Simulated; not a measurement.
# GaSb: energy landscapes

The task, for GaSb: disturb the structure and relax it again and break the symmetry and see whether a relaxation comes back.

Computed with an electronic-structure code (DFT PBE, scalar-relativistic, plane waves, PAW, unless a step's input says otherwise).

3 further runs of the same task are left out: 1 that didn't finish, 2 set aside as unsound or not needed.

### 1 The structure to begin with

Symmetry: I-4m2, No. 119, tetragonal system. Conventional cell: a = 5.531 Å, b = 5.531 Å, c = 3.162 Å, α = 90.00°, β = 90.00°, γ = 90.00°. Ga (site symmetry -4m2) is surrounded by 4 Sb at 2.88 Å and 2 Ga at 3.16 Å. Around Sb (site symmetry -4m2) lie 4 Ga at 2.88 Å and 2 Sb at 3.16 Å.

Coordinates:

```cif
data_structure
_symmetry_space_group_name_H-M 'P 1'
_symmetry_Int_Tables_number 1
_cell_length_a 3.1622
_cell_length_b 5.5315
_cell_length_c 5.5315
_cell_angle_alpha 90.000
_cell_angle_beta 90.000
_cell_angle_gamma 90.000
_cell_volume 96.75
loop_
_atom_site_label
_atom_site_type_symbol
_atom_site_fract_x
_atom_site_fract_y
_atom_site_fract_z
_atom_site_occupancy
Ga1 Ga 0.25000 0.50000 0.00000 1
Ga2 Ga 0.75000 0.00000 0.50000 1
Sb1 Sb 0.50000 0.50000 0.50000 1
Sb2 Sb 0.00000 0.00000 0.00000 1
```

It goes back to an entry of the Materials Project, which need not be the stable form.

It is built from the cell relaxed beforehand with the same method (24.19 Å³/atom).

### 2 The reference: the undisturbed cell on the scan's mesh

Contents of input.yaml:

```yaml
crystal:
  lattice:
    - [0.0, 0.0, -3.1621725389]
    - [0.0, -5.5314680353, 0.0]
    - [-5.5314680353, 0.0, 0.0]
  atoms:
    - { symbol: Ga, position: [0.25, 0.5, 0.0] }
    - { symbol: Ga, position: [0.75, 1.0, 0.5] }
    - { symbol: Sb, position: [0.5, 0.5, 0.5] }
    - { symbol: Sb, position: [0.0, 1.0, 1.0] }
basis:
  ecutwfc: 420
kpoints:
  mp_grid: { grid: [10, 6, 6] }
hamiltonian:
  xc: pbe
scf:
  occupations: { method: gaussian, width: 0.15 }
output:
  forces: true
  stress: true
  eigenvalues: true
```

Command:

```sh
$ dft run input.yaml --threads 2 --pin off --max-ram 5120MiB --backend cpu --events-out ev --progress --plain --runs-dir out
```

The log of the run, shortened:

```text
Warning: RAYON_NUM_THREADS=2 ignored (pool sized by the plan → 2); use --threads N
[...]
Pseudopotentials: kind: paw
Pseudopotential: Ga, paw, valence charge 13, recommended cutoff 420 eV (normal), Ga.paw
Pseudopotential: Sb, paw, valence charge 15, recommended cutoff 420 eV (normal), Sb.paw
Functional definition: PBE
[...]
Crystal: 4 atoms, lattice volume = 96.753 Å³
Basis set: ecut = 420 eV, 1895 PW (Γ), exchange–correlation on 48×80×80 points (8 copies of the dense FFT grid, shifted against one another)
Bands: 34, of which v1, the nominal top of the filled ones, is band 28 counted from 1 (27 counted from 0)
Symmetry: 16 space group operations
Space group: I-4m2 (ITA 119), of the structure as read, at distance tolerance 4.6e-5 Å
[...]
SCF converged after 8 iterations
Free energy (F): -20534.882882 eV
[...]
E sigma→0 (E₀):  -20534.869488 eV
Entropy (-TS):   -0.026790 eV (-6.697 meV/atom)
Fermi energy:    9.940150 eV
[...]
--- Forces (eV/Å), atoms counted from 1 ---
  atom   1  Ga    -0.00000000     0.00000000     0.00000000
  atom   2  Ga    -0.00000000     0.00000000     0.00000000
  atom   3  Sb    -0.00000000     0.00000000     0.00000000
  atom   4  Sb    -0.00000000     0.00000000     0.00000000
[...]
--- Stress (GPa, compression-positive) ---
        0.112104       0.000000      -0.000000
        0.000000       0.112104       0.000000
       -0.000000       0.000000       0.009532
  P = ⅓ Tr σ = 0.0779 GPa (0.779 kbar)
--- Band table (eV; the first three rows and the last of 60) ---
[...]
```

Wall time 2.6 s (2 threads of AMD EPYC 9R45 (Zen 5), shared host); peak memory 0.57 GiB.

The cell is repeated 2 times, 4 atoms in all. Reference values: F = -20534.8829 eV; pressure 0.08 GPa; largest force 0.000 eV/Å; gap on the mesh none (metal).

### 3 Variant: basis.precision f64, eigensolver.kind davidson

input.yaml, as its differences from that of step 2:

```diff
@@ -12,2 +12,3 @@
   ecutwfc: 420
+  precision: f64
 kpoints:
@@ -18,5 +19,6 @@
   occupations: { method: gaussian, width: 0.15 }
+  eigensolver: { kind: davidson }
 output:
   forces: true
+  eigenvalues: true
   stress: true
-  eigenvalues: true
```

Command:

```sh
$ dft run input.yaml --threads 2 --pin off --max-ram 5120MiB --backend cpu --events-out ev --progress --plain --runs-dir out
```

The log of the run, shortened:

```text
Warning: RAYON_NUM_THREADS=2 ignored (pool sized by the plan → 2); use --threads N
[...]
[... 4 set-up lines as earlier in the session ...]
[...]
Crystal: 4 atoms, lattice volume = 96.753 Å³
[...]
--- Forces (eV/Å), atoms counted from 1 ---
  atom   1  Ga    -0.00000000     0.00000000    -0.00000000
  atom   2  Ga    -0.00000000     0.00000000    -0.00000000
  atom   3  Sb    -0.00000000    -0.00000000    -0.00000000
  atom   4  Sb    -0.00000000    -0.00000000    -0.00000000
[...]
--- Stress (GPa, compression-positive) ---
        0.112151       0.000000      -0.000000
        0.000000       0.112151      -0.000000
       -0.000000       0.000000       0.009445
  P = ⅓ Tr σ = 0.0779 GPa (0.779 kbar)
--- Band table (eV; the first three rows and the last of 60) ---
[...]
```

Wall time 3.3 s (2 threads of AMD EPYC 9R45 (Zen 5), shared host); peak memory 0.53 GiB.

| run | ending | energy change | pressure (GPa) | gap (eV) | force (eV/Å) | cycles | time |
| --- | --- | --- | --- | --- | --- | --- | --- |
| step 2 | converged | 0 | 0.1 | 0.00 | 0.00 | 8 | 2.6 s |
| variant | converged | 0.0 meV/atom | 0.1 | 0.00 | 0.00 | 6 | 3.3 s |

With the changed arithmetic precision and solver the energy agrees within 0.5 meV/atom. Cost: 6 SCF cycles against 8.

### 4 Breaking the symmetry

A zone-boundary wave of random shape, sigma 0.4 Å. Displacements in the unstrained cell, with the mean shift removed:

| atom | ux (Å) | uy (Å) | uz (Å) |
| --- | --- | --- | --- |
| Ga1 | -0.097 | 0.488 | 0.216 |
| Ga2 | 0.097 | -0.488 | -0.216 |
| Sb3 | 0.343 | 0.507 | 0.070 |
| Sb4 | -0.343 | -0.507 | -0.070 |

### 5 The disturbed cell, one point

Contents of input.yaml:

```yaml
crystal:
  lattice:
    - [0.0, 0.0, -3.1621725389]
    - [0.0, -5.5314680353, 0.0]
    - [-5.5314680353, 0.0, 0.0]
  atoms:
    - { symbol: Ga, position: [0.1816671694, 0.4118371379, 0.0175343253] }
    - { symbol: Ga, position: [0.8183328306, 1.0881628621, 0.4824656747] }
    - { symbol: Sb, position: [0.477709232, 0.4083534048, 0.4379112119] }
    - { symbol: Sb, position: [0.022290768, 1.0916465952, 1.0620887881] }
basis:
  ecutwfc: 420
kpoints:
  mp_grid: { grid: [10, 6, 6] }
hamiltonian:
  xc: pbe
scf:
  occupations: { method: gaussian, width: 0.15 }
output:
  forces: true
  stress: true
  eigenvalues: true
```

Command:

```sh
$ dft run input.yaml --threads 2 --pin off --max-ram 5120MiB --backend cpu --events-out ev --progress --plain --runs-dir out
```

The log of the run, shortened:

```text
Warning: RAYON_NUM_THREADS=2 ignored (pool sized by the plan → 2); use --threads N
[...]
[... 4 set-up lines as earlier in the session ...]
[...]
Crystal: 4 atoms, lattice volume = 96.753 Å³
[...]
--- Forces (eV/Å), atoms counted from 1 ---
  atom   1  Ga     5.01595365   -22.70347439    -6.03002954
  atom   2  Ga    -4.09450314     9.32010305    -4.21680384
  atom   3  Sb    -1.80034395   -10.25774045     4.28516777
  atom   4  Sb     0.87890167    23.64110941     5.96166360
[...]
--- Stress (GPa, compression-positive) ---
       19.169020      -9.767148      -0.449074
       -9.767150      94.097065       5.065784
       -0.449074       5.065786      28.910999
  P = ⅓ Tr σ = 47.3924 GPa (473.924 kbar)
--- Band table (eV; the first three rows and the last of 184) ---
[...]
```

It took 9.2 s on 2 threads of AMD EPYC 9R45 (Zen 5), shared host; peak memory 0.81 GiB.

### 6 Changing settings: ecutwfc 25.7 Ry, mp_grid.grid [15, 9, 9]

input.yaml, as its differences from that of step 5:

```diff
@@ -11,5 +11,5 @@
 basis:
-  ecutwfc: 420
+  ecutwfc: "25.7 Ry"
 kpoints:
-  mp_grid: { grid: [10, 6, 6] }
+  mp_grid: { grid: [15, 9, 9] }
 hamiltonian:
@@ -20,3 +20,3 @@
   forces: true
+  eigenvalues: true
   stress: true
-  eigenvalues: true
```

Command:

```sh
$ dft run input.yaml --threads 2 --pin off --max-ram 5120MiB --backend cpu --events-out ev --progress --plain --runs-dir out
```

The log of the run, shortened:

```text
Warning: basis.ecutwfc = 349.6663132609458 eV is below the records' recommended 420 eV, and the density's cutoff is lower with it unless basis.ecutrho_ratio is high enough to keep the records' density cutoff: compare with a run at a higher cutoff
Warning: RAYON_NUM_THREADS=2 ignored (pool sized by the plan → 2); use --threads N
[...]
[... 4 set-up lines as earlier in the session ...]
[...]
E sigma→0 (E₀):  -20524.187471 eV
Entropy (-TS):   -0.023993 eV (-5.998 meV/atom)
Fermi energy:    9.934868 eV
[...]
--- Forces (eV/Å), atoms counted from 1 ---
  atom   1  Ga     5.12354598   -22.77605136    -6.07892083
  atom   2  Ga    -4.18840697     9.39465427    -4.21240888
  atom   3  Sb    -1.99290235   -10.41267884     4.29036862
  atom   4  Sb     1.05776892    23.79405747     6.00096486
[...]
--- Stress (GPa, compression-positive) ---
       20.701732      -9.525513      -0.485066
       -9.525513      94.930698       5.192305
       -0.485066       5.192306      26.995708
  P = ⅓ Tr σ = 47.5427 GPa (475.427 kbar)
--- Band table (eV; the first three rows and the last of 608) ---
[...]
```

It took 21 s on 2 threads of AMD EPYC 9R45 (Zen 5), shared host; peak memory 1.4 GiB.

| run | ending | energy change | pressure (GPa) | gap (eV) | force (eV/Å) | cycles | time |
| --- | --- | --- | --- | --- | --- | --- | --- |
| step 5 | converged | 0 | 47.4 | 0.00 | 24.40 | 8 | 9.2 s |
| variant | converged | +6.3 meV/atom | 47.5 | 0.00 | 24.56 | 8 | 21 s |

Changing the cutoff and k-point mesh moves the energy by +6.3 meV/atom, and the largest force goes from 24.40 to 24.56 eV/Å. More than one kind of setting changed, and this run alone doesn't tell their shares apart. The log warns that the cutoff is under what these potentials recommend, so the shift holds truncation error. Cost: 21 s against 9.2 s. These settings are too coarse to quote as the system's properties.

[end of part 1 of 4]
